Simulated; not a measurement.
# NaCl: a point defect seen from the nuclei (F on a Cl site), part 2 of 4

Aim: the field gradients at and around a point defect: F on a Cl site in NaCl, cell charge 0. The cell is a supercell built from a structure deposited in the COD. Planned: a single point, then a relaxation, then r2SCAN, then a check of preconditioner with xc_grid with lower_state_search.

DFT, PBE, plane-wave PAW, default files, scalar-relativistic, as far as a step names no other.

## Step 3: Ions relaxed

Edit input.yaml of step 2 so:

```diff
@@ -78 +78,4 @@
   volumetric_format: npy
+relax:
+  f_tol: 0.03
+  max_steps: 40
```

The run is started by

```
> dft run input.yaml --threads 1 --pin off --max-ram 3072MiB --backend cpu --events-out ev --progress --plain --runs-dir out
```

What it wrote:

```text
Warning: output.stress: scf.convergence.dr2_threshold = 1e-7 eV (the SCF's general default) is looser than the 5.4e-9 eV advised for a printed stress (1e-10 eV for each atom of the cell: 54). What an SCF threshold leaves in a stress goes as its square root, and in the free energy as the threshold itself, and one threshold admits the most on a small cell: of the crystals measured, under no hybrid functional and no lock of the moments, on runs that ended without the residual-converged pass, on stresses that held no estimate of that error, the worst erred by over 100 MPa in a component at 1e-7 eV an atom and by under 5 at 1e-10. Every solve of this run answers to scf.convergence.dr2_threshold, and the tensor of one is reported: a single SCF on the reported geometry and on this run's grids (its basis.xc_grid and basis.ecutrho_ratio typed), with scf.convergence.dr2_threshold at 5.4e-9 eV or tighter, prints it and tightens no other solve. Else set scf.convergence.dr2_threshold to 5.4e-9 eV or tighter. The threshold is an SCF's pass mark: one that does not reach it within its budget of iterations ends unconverged, or closes short of it on a stop that the run arms, and scf.convergence.dr2_threshold's page says what that costs each kind of run
Warning: RAYON_NUM_THREADS=1 ignored (pool sized by the plan → 1); use --threads N
[... 10 set-up lines as earlier in the session ...]
Crystal: 54 atoms, lattice volume = 631.629 Å³
Basis set: ecut = 420 eV, 12293 PW (Γ), exchange–correlation on 120×120×120 points (8 copies of the dense FFT grid, shifted against one another)
Bands: 270, of which v1, the nominal top of the filled ones, is band 216 counted from 1 (215 counted from 0)
[... 2 set-up lines as earlier in the session ...]
k-points: 4 of 8
[... 10 set-up lines as earlier in the session ...]
SCF iter   1: F=—  HF=-69039.313437 eV  |F-HF|=—  |Δ(HF+E_count)|=         —  Δρ=1.46e-3  dr2=4.16e-2  ethr=1.77e-3  ⟨swp⟩=7.2  Hψ=4538  notcnv=0  defer=55
preconditioner: auto → Resta (q_TF=auto, 2.561 Å⁻¹)  ε∞=2.8  [insulator: Δε(μ)=4.534 eV  Ē_g=21.687 eV  σ=0.010 eV  W_gap=1.00  n_scr=178 (ndim 8)  ℏωp=28.7 eV  f_vac=0.000  D(μ)=0.00/eV (n_scr^D=0)  ε∞_Penn≈2.8]
SCF iter   2: F=—  HF=-69039.265322 eV  |F-HF|=—  |Δ(HF+E_count)|=   4.81e-2  Δρ=7.83e-4  dr2=7.66e-3  ethr=9.62e-6  ⟨swp⟩=3.0  Hψ=1938  notcnv=0  defer=179
SCF iter   3: F=—  HF=-69039.257956 eV  |F-HF|=—  |Δ(HF+E_count)|=   7.37e-3  Δρ=2.90e-4  dr2=7.94e-4  ethr=1.77e-6  ⟨swp⟩=2.2  Hψ=1700  notcnv=0  defer=179
SCF iter   4: F=—  HF=-69039.257688 eV  |F-HF|=—  |Δ(HF+E_count)|=   2.68e-4  Δρ=9.73e-5  dr2=1.00e-4  ethr=1.84e-7  ⟨swp⟩=2.0  Hψ=1656  notcnv=0  defer=179
iter 5 did not close the SCF: its close was put off for the readings that it lacked (scf_convergence_deferred on its scf_iter line)
SCF iter   5: F=-69039.257665 eV  HF=-69039.257668 eV  |F-HF|=3.60e-6  |Δ(HF+E_count)|=   1.98e-5  Δρ=3.99e-5  dr2=7.53e-6  ethr=2.32e-8  ⟨swp⟩=2.0  Hψ=1618  notcnv=0  defer=179
SCF iter   6: F=-69039.257666 eV  HF=-69039.257669 eV  |F-HF|=2.27e-6  |Δ(HF+E_count)|=   4.21e-7  Δρ=3.00e-5  dr2=3.17e-6  ethr=1.74e-9  ⟨swp⟩=6.5  Hψ=6687  notcnv=0
SCF 1 converged in 6 iterations: F = -69039.257666 eV  dr2 = 3.17e-6
relax step   1: F+E_penalty+E_count = -69039.25766639 eV  Δ(F+E_penalty+E_count) = +0.000e0 eV  max|allowed force component| = 7.761e-1 eV/Å  Δτ_max = 0.0000 Å  (6 SCF iters, dr2 threshold 2.25e-5 eV, accepted)
Initial density: handed on by an earlier stage of this run
Initial wavefunctions: those handed on with the density
iter 1 solved again at ethr=2.56e-5 eV; its pass at ethr=3.10e-3 eV (dr2=1.11e-1 eV) is discarded
SCF iter   1: F=—  HF=-69039.630767 eV  |F-HF|=—  |Δ(HF+E_count)|=         —  Δρ=4.79e-3  dr2=1.12e-1  ethr=2.56e-5  ⟨swp⟩=2.0  Hψ=3182  notcnv=0  defer=179
preconditioner: auto → Resta (q_TF=auto, 2.561 Å⁻¹)  ε∞=2.8  [insulator: Δε(μ)=4.494 eV  Ē_g=21.698 eV  σ=0.010 eV  W_gap=1.00  n_scr=178 (ndim 8)  ℏωp=28.7 eV  f_vac=0.000  D(μ)=0.00/eV (n_scr^D=0)  ε∞_Penn≈2.8]
SCF iter   2: F=—  HF=-69039.596450 eV  |F-HF|=—  |Δ(HF+E_count)|=   3.43e-2  Δρ=2.46e-3  dr2=2.64e-2  ethr=2.56e-5  ⟨swp⟩=2.2  Hψ=1222  notcnv=0  defer=179
SCF iter   3: F=—  HF=-69039.583306 eV  |F-HF|=—  |Δ(HF+E_count)|=   1.31e-2  Δρ=3.78e-4  dr2=8.24e-4  ethr=6.12e-6  ⟨swp⟩=2.8  Hψ=1715  notcnv=0  defer=179
SCF iter   4: F=—  HF=-69039.583096 eV  |F-HF|=—  |Δ(HF+E_count)|=   2.10e-4  Δρ=2.08e-4  dr2=1.56e-4  ethr=1.91e-7  ⟨swp⟩=2.8  Hψ=1758  notcnv=0  defer=179
SCF iter   5: F=-69039.583053 eV  HF=-69039.583058 eV  |F-HF|=4.60e-6  |Δ(HF+E_count)|=   3.83e-5  Δρ=5.13e-5  dr2=1.45e-5  ethr=8.71e-9  ⟨swp⟩=7.0  Hψ=7234  notcnv=0
SCF 2 converged in 5 iterations: F = -69039.583053 eV  dr2 = 1.45e-5
relax step   2: F+E_penalty+E_count = -69039.58305312 eV  Δ(F+E_penalty+E_count) = -3.254e-1 eV  max|allowed force component| = 2.545e-1 eV/Å  Δτ_max = 0.0487 Å  (5 SCF iters, dr2 threshold 3.76e-5 eV, accepted)
SCF iter   1: F=—  HF=-69039.716636 eV  |F-HF|=—  |Δ(HF+E_count)|=         —  Δρ=4.12e-3  dr2=1.10e-1  ethr=1.31e-4  ⟨swp⟩=5.0  Hψ=2533  notcnv=0  defer=172
preconditioner: auto → Resta (q_TF=auto, 2.561 Å⁻¹)  ε∞=2.8  [insulator: Δε(μ)=4.474 eV  Ē_g=21.702 eV  σ=0.010 eV  W_gap=1.00  n_scr=178 (ndim 8)  ℏωp=28.7 eV  f_vac=0.000  D(μ)=0.00/eV (n_scr^D=0)  ε∞_Penn≈2.8]
SCF iter   2: F=—  HF=-69039.683171 eV  |F-HF|=—  |Δ(HF+E_count)|=   3.35e-2  Δρ=2.04e-3  dr2=2.11e-2  ethr=2.55e-5  ⟨swp⟩=2.5  Hψ=1433  notcnv=0  defer=179
SCF iter   3: F=—  HF=-69039.674440 eV  |F-HF|=—  |Δ(HF+E_count)|=   8.73e-3  Δρ=3.86e-4  dr2=9.39e-4  ethr=4.89e-6  ⟨swp⟩=2.2  Hψ=1704  notcnv=0  defer=179
SCF iter   4: F=—  HF=-69039.672054 eV  |F-HF|=—  |Δ(HF+E_count)|=   2.39e-3  Δρ=2.31e-4  dr2=1.90e-4  ethr=2.17e-7  ⟨swp⟩=2.8  Hψ=1755  notcnv=0  defer=179
SCF iter   5: F=—  HF=-69039.672002 eV  |F-HF|=—  |Δ(HF+E_count)|=   5.20e-5  Δρ=4.70e-5  dr2=1.22e-5  ethr=4.40e-8  ⟨swp⟩=2.8  Hψ=1611  notcnv=0  defer=179
SCF iter   6: F=-69039.672002 eV  HF=-69039.672002 eV  |F-HF|=7.87e-8  |Δ(HF+E_count)|=   3.87e-7  Δρ=8.53e-6  dr2=3.93e-7  ethr=9.37e-10  ⟨swp⟩=8.8  Hψ=6877  notcnv=0
SCF 3 converged in 6 iterations: F = -69039.672002 eV  dr2 = 3.93e-7
relax step   3: F+E_penalty+E_count = -69039.67200179 eV  Δ(F+E_penalty+E_count) = -8.895e-2 eV  max|allowed force component| = 1.094e-1 eV/Å  Δτ_max = 0.0419 Å  (6 SCF iters, dr2 threshold 4.05e-6 eV, accepted)
SCF iter   1: F=—  HF=-69039.687646 eV  |F-HF|=—  |Δ(HF+E_count)|=         —  Δρ=1.34e-3  dr2=1.39e-2  ethr=3.80e-5  ⟨swp⟩=4.0  Hψ=1739  notcnv=0  defer=179
preconditioner: auto → Resta (q_TF=auto, 2.561 Å⁻¹)  ε∞=2.8  [insulator: Δε(μ)=4.480 eV  Ē_g=21.700 eV  σ=0.010 eV  W_gap=1.00  n_scr=178 (ndim 8)  ℏωp=28.7 eV  f_vac=0.000  D(μ)=0.00/eV (n_scr^D=0)  ε∞_Penn≈2.8]
SCF iter   2: F=—  HF=-69039.683552 eV  |F-HF|=—  |Δ(HF+E_count)|=   4.09e-3  Δρ=6.69e-4  dr2=2.45e-3  ethr=3.23e-6  ⟨swp⟩=2.2  Hψ=1424  notcnv=0  defer=179
SCF iter   3: F=—  HF=-69039.682535 eV  |F-HF|=—  |Δ(HF+E_count)|=   1.02e-3  Δρ=1.26e-4  dr2=9.62e-5  ethr=5.67e-7  ⟨swp⟩=2.0  Hψ=1688  notcnv=0  defer=179
SCF iter   4: F=—  HF=-69039.680410 eV  |F-HF|=—  |Δ(HF+E_count)|=   2.13e-3  Δρ=7.21e-5  dr2=1.77e-5  ethr=2.23e-8  ⟨swp⟩=2.8  Hψ=1661  notcnv=0  defer=179
SCF iter   5: F=-69039.680405 eV  HF=-69039.680405 eV  |F-HF|=1.40e-7  |Δ(HF+E_count)|=   4.26e-6  Δρ=1.60e-5  dr2=1.05e-6  ethr=2.98e-10  ⟨swp⟩=6.2  Hψ=6489  notcnv=0
SCF 4 converged in 5 iterations: F = -69039.680405 eV  dr2 = 1.05e-6
relax step   4: F+E_penalty+E_count = -69039.68040541 eV  Δ(F+E_penalty+E_count) = -8.404e-3 eV  max|allowed force component| = 2.411e-2 eV/Å  Δτ_max = 0.0108 Å  (5 SCF iters, dr2 threshold 1.29e-6 eV, accepted)
iter 1 solved again at ethr=2.27e-10 eV; its pass at ethr=3.10e-3 eV (dr2=9.83e-7 eV) is discarded
SCF iter   1: F=—  HF=-69039.682075 eV  |F-HF|=—  |Δ(HF+E_count)|=         —  Δρ=1.57e-5  dr2=9.88e-7  ethr=2.27e-10  ⟨swp⟩=1.0  Hψ=2520  notcnv=0  defer=179
preconditioner: auto → Resta (q_TF=auto, 2.561 Å⁻¹)  ε∞=2.8  [insulator: Δε(μ)=4.478 eV  Ē_g=21.699 eV  σ=0.010 eV  W_gap=1.00  n_scr=178 (ndim 8)  ℏωp=28.7 eV  f_vac=0.000  D(μ)=0.00/eV (n_scr^D=0)  ε∞_Penn≈2.8]
SCF iter   2: F=—  HF=-69039.680405 eV  |F-HF|=—  |Δ(HF+E_count)|=   1.67e-3  Δρ=9.79e-6  dr2=4.16e-7  ethr=2.27e-10  ⟨swp⟩=2.0  Hψ=1765  notcnv=0  defer=179
SCF iter   3: F=-69039.680406 eV  HF=-69039.680406 eV  |F-HF|=2.16e-8  |Δ(HF+E_count)|=   2.08e-7  Δρ=3.18e-6  dr2=5.63e-8  ethr=2.31e-11  ⟨swp⟩=5.0  Hψ=5938  notcnv=0
SCF 5 converged in 3 iterations: F = -69039.680406 eV  dr2 = 5.63e-8
relax step   5: F+E_penalty+E_count = -69039.68040558 eV  Δ(F+E_penalty+E_count) = -1.708e-7 eV  max|allowed force component| = 2.410e-2 eV/Å  Δτ_max = 0.0000 Å  (3 SCF iters, accepted)
NSCF: frozen V_eff on 4 k-points
the band table was solved once a step of the walk had ended and its energy, with any forces and stress, was formed, with the checks that follow a solve (4079 applications of the Hamiltonian). They found nothing against the state; the energy, forces and stress were not computed again (output.eigenvalues in the input reference)
SCF converged after 3 iterations
Free energy (F): -69039.680406 eV
Harris-Foulkes:  -69039.680406 eV  (|F-HF|=2.16e-8)
Internal energy: -69039.680406 eV  (E = F + TS)
E sigma→0 (E₀):  -69039.680406 eV
Fermi energy:    12.345672 eV
--- Per-component energies (eV) ---
[... 14 lines left out ...]
--- Forces (eV/Å), atoms counted from 1 ---
  atom   1  Na     0.01145480     0.01145480     0.01145480
  atom   2  Na     0.01145480     0.01145480    -0.01145480
  atom   3  Na     0.00963243     0.00963243    -0.00000000
  atom   4  Na     0.01145480    -0.01145480     0.01145480
  atom   5  Na     0.01145480    -0.01145480    -0.01145480
  atom   6  Na     0.00963243    -0.00963243    -0.00000000
[... 48 lines left out ...]
  max |Σ_I F_I| component: 6.94e-18 eV/Å
--- Stress (GPa, compression-positive) ---
       62.044133      -0.000000       0.000000
        0.000000      62.044133       0.000000
       -0.000000       0.000000      62.044133
  P = ⅓ Tr σ = 62.0441 GPa (620.441 kbar)
--- PAW observables at the nuclei: V_zz in 10²¹ V/m², potentials from the cell's mean, atoms counted from 1 ---
  atom   1  Na V_zz =    +0.533155   η = 0.0000   by run symmetry: allowed   C_q = +1.3407 MHz
            electrostatic potential = -982.860129 V   contact ρ = 5905.593533 e/Å³
  atom   2  Na V_zz =    +0.533155   η = 0.0000   by run symmetry: allowed   C_q = +1.3407 MHz
            electrostatic potential = -982.860129 V   contact ρ = 5905.593533 e/Å³
  atom   3  Na V_zz =    +0.149737   η = 0.2728   by run symmetry: allowed   C_q = +0.3765 MHz
            electrostatic potential = -982.970972 V   contact ρ = 5905.619622 e/Å³
  atom   4  Na V_zz =    +0.533155   η = 0.0000   by run symmetry: allowed   C_q = +1.3407 MHz
            electrostatic potential = -982.860129 V   contact ρ = 5905.593533 e/Å³
  atom   5  Na V_zz =    +0.533155   η = 0.0000   by run symmetry: allowed   C_q = +1.3407 MHz
            electrostatic potential = -982.860129 V   contact ρ = 5905.593533 e/Å³
  atom   6  Na V_zz =    +0.149737   η = 0.2728   by run symmetry: allowed   C_q = +0.3765 MHz
            electrostatic potential = -982.970972 V   contact ρ = 5905.619622 e/Å³
  atom   7  Na V_zz =    +0.149737   η = 0.2728   by run symmetry: allowed   C_q = +0.3765 MHz
            electrostatic potential = -982.970972 V   contact ρ = 5905.619622 e/Å³
  atom   8  Na V_zz =    +0.149737   η = 0.2728   by run symmetry: allowed   C_q = +0.3765 MHz
            electrostatic potential = -982.970972 V   contact ρ = 5905.619622 e/Å³
  atom   9  Na V_zz =    +0.024169   η = 0.0000   by run symmetry: allowed   C_q = +0.0608 MHz
            electrostatic potential = -983.015654 V   contact ρ = 5905.625552 e/Å³
  atom  10  Na V_zz =    +0.533155   η = 0.0000   by run symmetry: allowed   C_q = +1.3407 MHz
            electrostatic potential = -982.860129 V   contact ρ = 5905.593533 e/Å³
  atom  11  Na V_zz =    +0.533155   η = 0.0000   by run symmetry: allowed   C_q = +1.3407 MHz
            electrostatic potential = -982.860129 V   contact ρ = 5905.593533 e/Å³
  atom  12  Na V_zz =    +0.149737   η = 0.2728   by run symmetry: allowed   C_q = +0.3765 MHz
            electrostatic potential = -982.970972 V   contact ρ = 5905.619622 e/Å³
  atom  13  Na V_zz =    +0.533155   η = 0.0000   by run symmetry: allowed   C_q = +1.3407 MHz
            electrostatic potential = -982.860129 V   contact ρ = 5905.593533 e/Å³
  atom  14  Na V_zz =    +0.533155   η = 0.0000   by run symmetry: allowed   C_q = +1.3407 MHz
            electrostatic potential = -982.860129 V   contact ρ = 5905.593533 e/Å³
  atom  15  Na V_zz =    +0.149737   η = 0.2728   by run symmetry: allowed   C_q = +0.3765 MHz
            electrostatic potential = -982.970972 V   contact ρ = 5905.619622 e/Å³
  atom  16  Na V_zz =    +0.149737   η = 0.2728   by run symmetry: allowed   C_q = +0.3765 MHz
            electrostatic potential = -982.970972 V   contact ρ = 5905.619622 e/Å³
  atom  17  Na V_zz =    +0.149737   η = 0.2728   by run symmetry: allowed   C_q = +0.3765 MHz
            electrostatic potential = -982.970972 V   contact ρ = 5905.619622 e/Å³
  atom  18  Na V_zz =    +0.024169   η = 0.0000   by run symmetry: allowed   C_q = +0.0608 MHz
            electrostatic potential = -983.015654 V   contact ρ = 5905.625552 e/Å³
  atom  19  Na V_zz =    +0.149737   η = 0.2728   by run symmetry: allowed   C_q = +0.3765 MHz
            electrostatic potential = -982.970972 V   contact ρ = 5905.619622 e/Å³
  atom  20  Na V_zz =    +0.149737   η = 0.2728   by run symmetry: allowed   C_q = +0.3765 MHz
            electrostatic potential = -982.970972 V   contact ρ = 5905.619622 e/Å³
  atom  21  Na V_zz =    +0.024169   η = 0.0000   by run symmetry: allowed   C_q = +0.0608 MHz
            electrostatic potential = -983.015654 V   contact ρ = 5905.625552 e/Å³
  atom  22  Na V_zz =    +0.149737   η = 0.2728   by run symmetry: allowed   C_q = +0.3765 MHz
            electrostatic potential = -982.970972 V   contact ρ = 5905.619622 e/Å³
  atom  23  Na V_zz =    +0.149737   η = 0.2728   by run symmetry: allowed   C_q = +0.3765 MHz
            electrostatic potential = -982.970972 V   contact ρ = 5905.619622 e/Å³
  atom  24  Na V_zz =    +0.024169   η = 0.0000   by run symmetry: allowed   C_q = +0.0608 MHz
            electrostatic potential = -983.015654 V   contact ρ = 5905.625552 e/Å³
  atom  25  Na V_zz =    +0.024169   η = 0.0000   by run symmetry: allowed   C_q = +0.0608 MHz
            electrostatic potential = -983.015654 V   contact ρ = 5905.625552 e/Å³
  atom  26  Na V_zz =    +0.024169   η = 0.0000   by run symmetry: allowed   C_q = +0.0608 MHz
            electrostatic potential = -983.015654 V   contact ρ = 5905.625552 e/Å³
  atom  27  Na V_zz =    +0.000000   η = 0.0000   by run symmetry: forbidden   C_q = +0.0000 MHz
            electrostatic potential = -982.988593 V   contact ρ = 5905.591902 e/Å³
  atom  28  F  V_zz =    -0.000000   η = 0.0000   by run symmetry: forbidden
            electrostatic potential = -742.075911 V   contact ρ = 3126.652187 e/Å³
  atom  29  Cl V_zz =    +2.571353   η = 0.0000   by run symmetry: allowed   C_q = -5.0436 MHz
            electrostatic potential = -1780.502947 V   contact ρ = 24092.142117 e/Å³
  atom  30  Cl V_zz =    +2.571353   η = 0.0000   by run symmetry: allowed   C_q = -5.0436 MHz
            electrostatic potential = -1780.502947 V   contact ρ = 24092.142117 e/Å³
  atom  31  Cl V_zz =    +2.571353   η = 0.0000   by run symmetry: allowed   C_q = -5.0436 MHz
            electrostatic potential = -1780.502947 V   contact ρ = 24092.142117 e/Å³
  atom  32  Cl V_zz =    -0.477918   η = 0.3434   by run symmetry: allowed   C_q = +0.9374 MHz
            electrostatic potential = -1780.760082 V   contact ρ = 24092.556502 e/Å³
  atom  33  Cl V_zz =    -0.477918   η = 0.3434   by run symmetry: allowed   C_q = +0.9374 MHz
            electrostatic potential = -1780.760082 V   contact ρ = 24092.556502 e/Å³
  atom  34  Cl V_zz =    +2.571353   η = 0.0000   by run symmetry: allowed   C_q = -5.0436 MHz
            electrostatic potential = -1780.502947 V   contact ρ = 24092.142117 e/Å³
  atom  35  Cl V_zz =    -0.477918   η = 0.3434   by run symmetry: allowed   C_q = +0.9374 MHz
            electrostatic potential = -1780.760082 V   contact ρ = 24092.556502 e/Å³
  atom  36  Cl V_zz =    -0.477918   η = 0.3434   by run symmetry: allowed   C_q = +0.9374 MHz
            electrostatic potential = -1780.760082 V   contact ρ = 24092.556502 e/Å³
  atom  37  Cl V_zz =    +2.571353   η = 0.0000   by run symmetry: allowed   C_q = -5.0436 MHz
            electrostatic potential = -1780.502947 V   contact ρ = 24092.142117 e/Å³
  atom  38  Cl V_zz =    -0.477918   η = 0.3434   by run symmetry: allowed   C_q = +0.9374 MHz
            electrostatic potential = -1780.760082 V   contact ρ = 24092.556502 e/Å³
  atom  39  Cl V_zz =    -0.477918   η = 0.3434   by run symmetry: allowed   C_q = +0.9374 MHz
            electrostatic potential = -1780.760082 V   contact ρ = 24092.556502 e/Å³
  atom  40  Cl V_zz =    -0.477918   η = 0.3434   by run symmetry: allowed   C_q = +0.9374 MHz
            electrostatic potential = -1780.760082 V   contact ρ = 24092.556502 e/Å³
  atom  41  Cl V_zz =    +0.324258   η = 0.0000   by run symmetry: allowed   C_q = -0.6360 MHz
            electrostatic potential = -1780.810356 V   contact ρ = 24092.564184 e/Å³
  atom  42  Cl V_zz =    +0.324258   η = 0.0000   by run symmetry: allowed   C_q = -0.6360 MHz
            electrostatic potential = -1780.810356 V   contact ρ = 24092.564184 e/Å³
  atom  43  Cl V_zz =    -0.477918   η = 0.3434   by run symmetry: allowed   C_q = +0.9374 MHz
            electrostatic potential = -1780.760082 V   contact ρ = 24092.556502 e/Å³
  atom  44  Cl V_zz =    +0.324258   η = 0.0000   by run symmetry: allowed   C_q = -0.6360 MHz
            electrostatic potential = -1780.810356 V   contact ρ = 24092.564184 e/Å³
  atom  45  Cl V_zz =    +0.324258   η = 0.0000   by run symmetry: allowed   C_q = -0.6360 MHz
            electrostatic potential = -1780.810356 V   contact ρ = 24092.564184 e/Å³
  atom  46  Cl V_zz =    +2.571353   η = 0.0000   by run symmetry: allowed   C_q = -5.0436 MHz
            electrostatic potential = -1780.502947 V   contact ρ = 24092.142117 e/Å³
  atom  47  Cl V_zz =    -0.477918   η = 0.3434   by run symmetry: allowed   C_q = +0.9374 MHz
            electrostatic potential = -1780.760082 V   contact ρ = 24092.556502 e/Å³
  atom  48  Cl V_zz =    -0.477918   η = 0.3434   by run symmetry: allowed   C_q = +0.9374 MHz
            electrostatic potential = -1780.760082 V   contact ρ = 24092.556502 e/Å³
  atom  49  Cl V_zz =    -0.477918   η = 0.3434   by run symmetry: allowed   C_q = +0.9374 MHz
            electrostatic potential = -1780.760082 V   contact ρ = 24092.556502 e/Å³
  atom  50  Cl V_zz =    +0.324258   η = 0.0000   by run symmetry: allowed   C_q = -0.6360 MHz
            electrostatic potential = -1780.810356 V   contact ρ = 24092.564184 e/Å³
  atom  51  Cl V_zz =    +0.324258   η = 0.0000   by run symmetry: allowed   C_q = -0.6360 MHz
            electrostatic potential = -1780.810356 V   contact ρ = 24092.564184 e/Å³
  atom  52  Cl V_zz =    -0.477918   η = 0.3434   by run symmetry: allowed   C_q = +0.9374 MHz
            electrostatic potential = -1780.760082 V   contact ρ = 24092.556502 e/Å³
  atom  53  Cl V_zz =    +0.324258   η = 0.0000   by run symmetry: allowed   C_q = -0.6360 MHz
            electrostatic potential = -1780.810356 V   contact ρ = 24092.564184 e/Å³
  atom  54  Cl V_zz =    +0.324258   η = 0.0000   by run symmetry: allowed   C_q = -0.6360 MHz
            electrostatic potential = -1780.810356 V   contact ρ = 24092.564184 e/Å³
--- Band table (eV) ---
[... 4 lines left out ...]
--- Relaxed structure (5 steps of the walk, 5 accepted, 0 SCFs on fresh bases) ---
  F+E_penalty+E_count = -69039.68040558 eV   max|allowed force component| = 2.410e-2 eV/Å
  atoms:
[... 54 lines left out ...]
--- Löwdin populations: 54 sites ---
  site symbol       q [e]
[... 54 lines left out ...]
  spilling = 0.004050 (of n_electrons = 432.000000)
```

It took 3.7 min on 1 thread of Arm Neoverse V2, shared host; peak memory 1.4 GiB.

Relaxation path:

```
step  energy change (eV)  largest force component (eV/Å)
   1              0.0000                           0.776
   2             -0.3254                           0.254
   3             -0.4143                           0.109
   4             -0.4227                           0.024
   5             -0.4227                           0.024
```

Largest displacement: 0.101 Å (atom 1 and its like, Na); mean 0.023 Å.

State: gap on the mesh 4.48 eV, largest force 0.024 eV/Å, pressure 62.0 GPa.

Against step 2 (V_zz in 10²¹ V/m²):

| site | atoms | V_zz, PBE | V_zz, PBE relaxed | η, PBE | η, PBE relaxed |
| --- | --- | --- | --- | --- | --- |
| F | 28 | 0.00 | 0.00 | – | – |
| Na1 | 1, 2, 4, … | 0.31 | 0.53 | 0.00 | 0.00 |
| Cl29 | 29, 30, 31, … | 1.67 | 2.57 | 0.00 | 0.00 |
| Cl32 | 32, 33, 35, … | -0.051 | -0.48 | 0.95 | 0.34 |
| Na3 | 3, 6, 7, … | 0.026 | 0.15 | 0.10 | 0.27 |
| Cl41 | 41, 42, 44, … | -0.010 | 0.32 | 0.00 | 0.00 |
| Na9 | 9, 18, 21, … | <0.01 | 0.024 | – | 0.00 |
| Na27 | 27 | 0.00 | 0.00 | – | – |

Site by site (atoms counted from 1):

```csv
site,atoms,distance from the defect (Å),V_zz (10²¹ V/m²),η,C_Q (MHz)
F,28,0.00,0.00,–,–
Na1,"1, 2, 4, 5, …",2.38,0.53,0.00,1.34 (²³Na)
Cl29,"29, 30, 31, 34, …",2.83,2.57,0.00,-5.04 (³⁵Cl)
Cl32,"32, 33, 35, 36, …",4.04,-0.48,0.34,0.937 (³⁵Cl)
Na3,"3, 6, 7, 8, …",4.74,0.15,0.27,0.377 (²³Na)
Cl41,"41, 42, 44, 45, …",4.94,0.32,0.00,-0.636 (³⁵Cl)
Na9,"9, 18, 21, 24, …",6.23,0.024,0.00,0.061 (²³Na)
Na27,27,7.43,0.00,–,0 (²³Na)
```

Direction of the V_zz axis (Cartesian unit vector):

| site | atom | x | y | z |
| --- | --- | --- | --- | --- |
| Na1 | 1 | 0.58 | 0.58 | 0.58 |
| Na3 | 3 | 0.71 | 0.71 | 0.00 |
| Cl29 | 29 | 0.00 | 0.00 | 1.00 |
| Cl32 | 32 | 1.00 | 0.00 | 0.00 |
| Cl41 | 41 | 0.58 | 0.58 | 0.58 |

The sizes of the gradients above 0.15 moved by over a factor of two in the median, over a factor of two at the site that moves most (small gradients counted from 0.15; Cl32, -0.051 to -0.48).

(Part 2 of 4 ends here.)
